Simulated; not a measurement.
# CH7BSi2: single points with varied inputs, part 2 of 2

Gaussian basis; the settings change from run to run.

## Step 9: BHLYP/6-31++G**

Options: D3(BJ) with three-body dispersion.

in.yaml reads:

```yaml
crystal:
  periodic: [false, false, false]
  atoms:
    - {symbol: Si, position_ang: [-0.981551, 1.689564, -0.443701]}
    - {symbol: B, position_ang: [0.281862, 0.287540, 0.176278]}
    - {symbol: C, position_ang: [0.231197, -0.800340, 1.186855]}
    - {symbol: Si, position_ang: [1.121471, -1.243064, -0.585675]}
    - {symbol: H, position_ang: [-1.561148, 1.320344, -1.766283]}
    - {symbol: H, position_ang: [-2.105722, 1.945297, 0.501102]}
    - {symbol: H, position_ang: [-0.234822, 2.966562, -0.624097]}
    - {symbol: H, position_ang: [1.107817, -1.266851, 1.647297]}
    - {symbol: H, position_ang: [-0.670149, -1.047634, 1.745409]}
    - {symbol: H, position_ang: [2.381557, -1.877185, -0.137248]}
    - {symbol: H, position_ang: [0.494986, -2.031234, -1.679334]}
basis:
  gaussian: {orbitals: "6-31++G**"}
hamiltonian: {xc: {name: BHLYP}, dispersion: d3bjatm}
output: {forces: true}
```

The run is started by

```console
dft run in.yaml --threads 2 --pin off --events-out ev --progress --plain --max-ram 4352MiB
```

What it wrote:

```text
Functional definition: BHLYP
  name "BHLYP"
  cite "Becke, J. Chem. Phys. 98, 1372 (1993) doi:10.1063/1.464304"
  cite "Becke, Phys. Rev. A 38, 3098 (1988) doi:10.1103/PhysRevA.38.3098"
  cite "Lee, Yang & Parr, Phys. Rev. B 37, 785 (1988) doi:10.1103/PhysRevB.37.785"
  parameter a = 0.5
  exchange = (1 - a)*b88_x + a*exact_x
  correlation = lyp_c
1113 factors; integrals over basis functions are off by at most 1.1e-3 eV
mean field evaluation 1: about -17571.6139 eV, gradient 5.0e1 eV
mean field evaluation 2: about -17569.4444 eV, gradient 5.4e1 eV
mean field evaluation 4: about -17578.2457 eV, gradient 1.3e0 eV
mean field evaluation 8: about -17578.5563 eV, gradient 2.1e-1 eV
mean field evaluation 16: about -17578.5565 eV, gradient 1.5e-4 eV
mean field -17578.55647061 eV, -646.0000351215 hartree, gradient 4.4e-5 eV, S^2 0.000000; 0 other end points of the search recorded, 0 dependent functions left out
the calculation of the forces begins
reference -17578.55673442 eV, -646.0000448161 hartree; 23, 23 occupied and 103, 103 virtual orbitals, 1113 factors
Total energy: -17578.91121786 eV, -646.0130718424 hartree
Atom 0 at    -0.981551     1.689564    -0.443701 Å, force    -0.148353     0.216392    -0.081877 eV/Å
Atom 1 at     0.281862     0.287540     0.176278 Å, force     0.078192    -0.098659     0.058694 eV/Å
Atom 2 at     0.231197    -0.800340     1.186855 Å, force     0.043782    -0.179222     0.285273 eV/Å
Atom 3 at     1.121471    -1.243064    -0.585675 Å, force     0.084303    -0.267825    -0.214977 eV/Å
Atom 4 at    -1.561148     1.320344    -1.766283 Å, force     0.071430     0.045611     0.177352 eV/Å
Atom 5 at    -2.105722     1.945297     0.501102 Å, force     0.153717    -0.042032    -0.127690 eV/Å
Atom 6 at    -0.234822     2.966562    -0.624097 Å, force    -0.108201    -0.164525     0.026269 eV/Å
Atom 7 at     1.107817    -1.266851     1.647297 Å, force    -0.253569     0.219520    -0.038400 eV/Å
Atom 8 at    -0.670149    -1.047634     1.745409 Å, force     0.163906     0.041680    -0.148727 eV/Å
Atom 9 at     2.381557    -1.877185    -0.137248 Å, force    -0.191734     0.103274    -0.095455 eV/Å
Atom 10 at     0.494986    -2.031234    -1.679334 Å, force     0.106528     0.125786     0.159538 eV/Å
Dipole moment:     0.156336    -0.276810     0.060046 e Å
```

Wall time 3.1 s (2 threads of Arm Neoverse V2, shared host); peak memory 0.25 GiB.

Largest force 0.354 eV/Å, dipole 1.55 D.

## Step 10: B3LYP5/def2-mTZVP

Options: atoms shaken by 0.15 Å, high accuracy.

in.yaml reads:

```yaml
crystal:
  periodic: [false, false, false]
  atoms:
    - {symbol: Si, position_ang: [-0.900395, 1.656623, -0.316499]}
    - {symbol: B, position_ang: [0.377110, 0.332717, -0.073859]}
    - {symbol: C, position_ang: [0.143455, -0.707474, 1.449957]}
    - {symbol: Si, position_ang: [0.937238, -0.936529, -0.368265]}
    - {symbol: H, position_ang: [-1.698941, 1.052417, -1.928292]}
    - {symbol: H, position_ang: [-1.854427, 1.689532, 0.721970]}
    - {symbol: H, position_ang: [-0.260495, 2.943157, -0.403334]}
    - {symbol: H, position_ang: [1.108801, -1.211871, 1.819549]}
    - {symbol: H, position_ang: [-0.609113, -0.839324, 1.840213]}
    - {symbol: H, position_ang: [2.468498, -2.155878, -0.085187]}
    - {symbol: H, position_ang: [0.264633, -2.119472, -1.734563]}
basis:
  gaussian: {orbitals: def2-mTZVP}
hamiltonian: {xc: {name: B3LYP5}}
accuracy: high
output: {forces: true}
```

The command is unchanged.

What it wrote:

```text
Functional definition: B3LYP5
  name "B3LYP5"
  cite "Stephens, Devlin, Chabalowski & Frisch, J. Phys. Chem. 98, 11623 (1994) doi:10.1021/j100096a001"
  cite "Becke, Phys. Rev. A 38, 3098 (1988) doi:10.1103/PhysRevA.38.3098"
  cite "Lee, Yang & Parr, Phys. Rev. B 37, 785 (1988) doi:10.1103/PhysRevB.37.785"
  cite "Vosko, Wilk & Nusair, Can. J. Phys. 58, 1200 (1980) doi:10.1139/p80-159"
  parameter a0 = 0.2
  parameter ax = 0.72
  parameter ac = 0.81
  exchange = (1 - a0 - ax)*slater_x + ax*b88_x + a0*exact_x
  correlation = (1 - ac)*vwn5_c + ac*lyp_c
2185 factors; integrals over basis functions are off by at most 3.7e-9 eV
mean field evaluation 1: about -17548.1976 eV, gradient 7.8e1 eV
mean field evaluation 2: about -17464.3880 eV, gradient 1.5e2 eV
mean field evaluation 4: about -17565.7424 eV, gradient 2.0e1 eV
mean field evaluation 8: about -17567.1010 eV, gradient 6.2e-1 eV
mean field evaluation 16: about -17567.2617 eV, gradient 1.5e-4 eV
mean field -17567.26166599 eV, -645.5849587076 hartree, gradient 2.5e-8 eV, S^2 0.000000; 0 other end points of the search recorded, 0 dependent functions left out
the calculation of the forces begins
reference -17567.26171524 eV, -645.5849605174 hartree; 23, 23 occupied and 80, 80 virtual orbitals, 2185 factors
Total energy: -17567.26171524 eV, -645.5849605174 hartree
Atom 0 at    -0.900395     1.656623    -0.316499 Å, force    -1.880581    -0.682906    -3.656228 eV/Å
Atom 1 at     0.377110     0.332717    -0.073859 Å, force    -8.998555    18.864683     9.531095 eV/Å
Atom 2 at     0.143455    -0.707474     1.449957 Å, force    17.024657     3.570914   -10.471036 eV/Å
Atom 3 at     0.937238    -0.936529    -0.368265 Å, force    10.819294   -26.694377    -7.150262 eV/Å
Atom 4 at    -1.698941     1.052417    -1.928292 Å, force     1.021983     1.343398     2.443913 eV/Å
Atom 5 at    -1.854427     1.689532     0.721970 Å, force    -1.186259     0.091593     0.951952 eV/Å
Atom 6 at    -0.260495     2.943157    -0.403334 Å, force     0.263837     0.853452    -0.350953 eV/Å
Atom 7 at     1.108801    -1.211871     1.819549 Å, force    -1.870223     0.606089     0.005233 eV/Å
Atom 8 at    -0.609113    -0.839324     1.840213 Å, force   -13.888546    -2.005175     7.045605 eV/Å
Atom 9 at     2.468498    -2.155878    -0.085187 Å, force    -2.233784     2.187003    -0.163979 eV/Å
Atom 10 at     0.264633    -2.119472    -1.734563 Å, force     0.928177     1.865328     1.814659 eV/Å
Dipole moment:     0.115314     0.101066     0.381542 e Å
```

It took 7 s on 2 threads of Arm Neoverse V2, shared host; peak memory 0.39 GiB.

Largest force 29.678 eV/Å, dipole 1.98 D.

## Step 11: All runs side by side

```
              level  charge  multiplicity               geometry  functions  energy (eV)   time
    BHLYP/6-31++G**       0             1                relaxed        126   -17578.911  1.7 s
 PBEsol/def2-mTZVPP       1             2                 shaken        127   -17522.448  3.9 s
       SVWN5/6-31G*       0             1                relaxed         82   -17497.432    2 s
rPW86-PBE/def2-SVPD       0             3  relaxed, point charge        144   -17592.492   90 s
         HF/pcseg-2       0             1                relaxed        226   -17536.055  3.2 s
     BCCD(T)/6-31G*       0             1                relaxed         82   -17546.086  2.2 s
wB97M-V/aug-pcseg-2       0             1                relaxed        353   -17579.146   63 s
    BHLYP/6-31++G**       0             1                relaxed        126   -17578.911  3.1 s
  B3LYP5/def2-mTZVP       0             1                 shaken        103   -17567.262    7 s
```

## Step 12: What came out

The summary covers parts 1 to 2.

```
                                         quantity                      value
                                             runs                          9
                                         quickest     BHLYP/6-31++G**, 1.7 s
                                          slowest  rPW86-PBE/def2-SVPD, 90 s
spread of total energies, same state and geometry                    81.7 eV
                  dipole, same state and geometry             1.55 to 1.56 D
```

What this shows: Run time spans a factor of 53, from BHLYP/6-31++G** to rPW86-PBE/def2-SVPD. The jobs differ in tasks and options as well as level. The totals spread over 82 eV; they can't be compared across methods or bases. At the PBE0-D4/def2-TZVP geometry and in the same state, runs without warnings or point charges leave forces up to 0.65 eV/Å (HF/pcseg-2), against 29.7 eV/Å where the atoms were moved. At that geometry and state the dipole changes by 1 % between the lowest and highest value.
